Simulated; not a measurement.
**The cluster Si3N5−: trial inputs and their diagnosis**

Aim: try 1 input for the cluster Si3N5− as typed, read how each ends, and find what has to change.

Method: the settings change from run to run; program: unnamed code, Gaussian basis.

5 further runs of the same task are left out: 5 set aside as unsound or not needed. Runs told in other sessions of the task aren't counted.

## (1) The molecule

The geometry comes from an earlier relaxation with PBE0-D4/def2-SVPD; it is a stationary point, not always the lowest conformer.

8 atoms, charge -1, spin multiplicity 1.

Atoms are counted from 1 here; the program's logs count them from 0.

Bond lengths: Si1–N6 1.680 Å, Si1–N7 2.076 Å, Si2–N5 1.619 Å, Si2–N6 1.672 Å, Si2–N8 1.920 Å, Si3–N4 1.575 Å, Si3–N5 1.629 Å, N7–N8 1.220 Å. Angles: N6–Si1–N7 97.5°, N5–Si2–N6 133.6°, N5–Si2–N8 120.8°, N6–Si2–N8 105.6°, N4–Si3–N5 178.9°, Si2–N5–Si3 176.7°, Si1–N6–Si2 111.4°, Si1–N7–N8 114.9°, Si2–N8–N7 110.5°.

Coordinates:

```xyz
8

Si    0.7909   -2.6644   -1.4222
Si    0.0808   -0.2792   -0.2072
Si   -0.7990    2.7682    0.4872
N    -1.2255    4.2498    0.8104
N    -0.3542    1.2304    0.1842
N     0.3349   -1.0649   -1.6606
N     0.7434   -2.6533    0.6536
N     0.4287   -1.5867    1.1547
```

## (2) Try 1

The input, in.yaml:

```yaml
crystal:
  periodic: [false, false, false]
  atoms:
    - {symbol: Si, position_ang: [0.790879, -2.664392, -1.422218]}
    - {symbol: Si, position_ang: [0.080797, -0.279183, -0.207222]}
    - {symbol: Si, position_ang: [-0.799013, 2.768208, 0.487165]}
    - {symbol: N, position_ang: [-1.225509, 4.249766, 0.810430]}
    - {symbol: N, position_ang: [-0.354180, 1.230435, 0.184171]}
    - {symbol: N, position_ang: [0.334862, -1.064879, -1.660638]}
    - {symbol: N, position_ang: [0.743418, -2.653266, 0.653589]}
    - {symbol: N, position_ang: [0.428746, -1.586670, 1.154733]}
basis:
  gaussian: {orbitals: cc-pVTZ-rifit}
total_charge: -1
hamiltonian: {xc: {name: r2SCAN50}}
output: {forces: true}
```

On the command line:

```bash
> dft run in.yaml --threads 4 --pin off --events-out ev --progress --plain --max-ram 4787MiB
```

The program printed:

```text
Functional definition: r2SCAN50
  name "r2SCAN50"
  cite "Bursch, Neugebauer, Ehlert & Grimme, J. Chem. Phys. 156, 134105 (2022) doi:10.1063/5.0086040"
  cite "Furness, Kaplan, Ning, Perdew & Sun, J. Phys. Chem. Lett. 11, 8208 (2020) doi:10.1021/acs.jpclett.0c02405"
  cite "Furness, Kaplan, Ning, Perdew & Sun, J. Phys. Chem. Lett. 11, 9248 (2020) doi:10.1021/acs.jpclett.0c03077"
  parent r2scan
  parameter a = 0.5
  parameter k0 = 0.174
  parameter k1 = 0.065
  parameter a1 = 4.9479
  exchange = (1 - a)*r2scan_x(k0 = k0, k1 = k1, a1 = a1) + a*exact_x
  correlation = r2scan_c
3012 factors; their error is unknown
the host lacks memory for fits, so the integrals are decomposed
Error: with its mean field the run needs 6.81 GiB of memory, and 4.67 GiB are given
refused for memory
```

Wall time 4.3 s (4 threads of Arm Neoverse V1, shared host); peak memory 2 GiB.

**Diagnosis.** The program refused the input. The set cc-pVTZ-rifit is made for fitting, not for orbitals. The message speaks of memory, but more memory would only let a meaningless calculation run. Cure: name an orbital basis such as cc-pVTZ, and keep the fitting set for the fitting key.

## (3) How the tries ended

```
try                   level    ended                                                        cause   time
  1  r2SCAN50/cc-pVTZ-rifit  refused  the set cc-pVTZ-rifit is made for fitting, not for orbitals  4.3 s
```

In words: 1 refused.
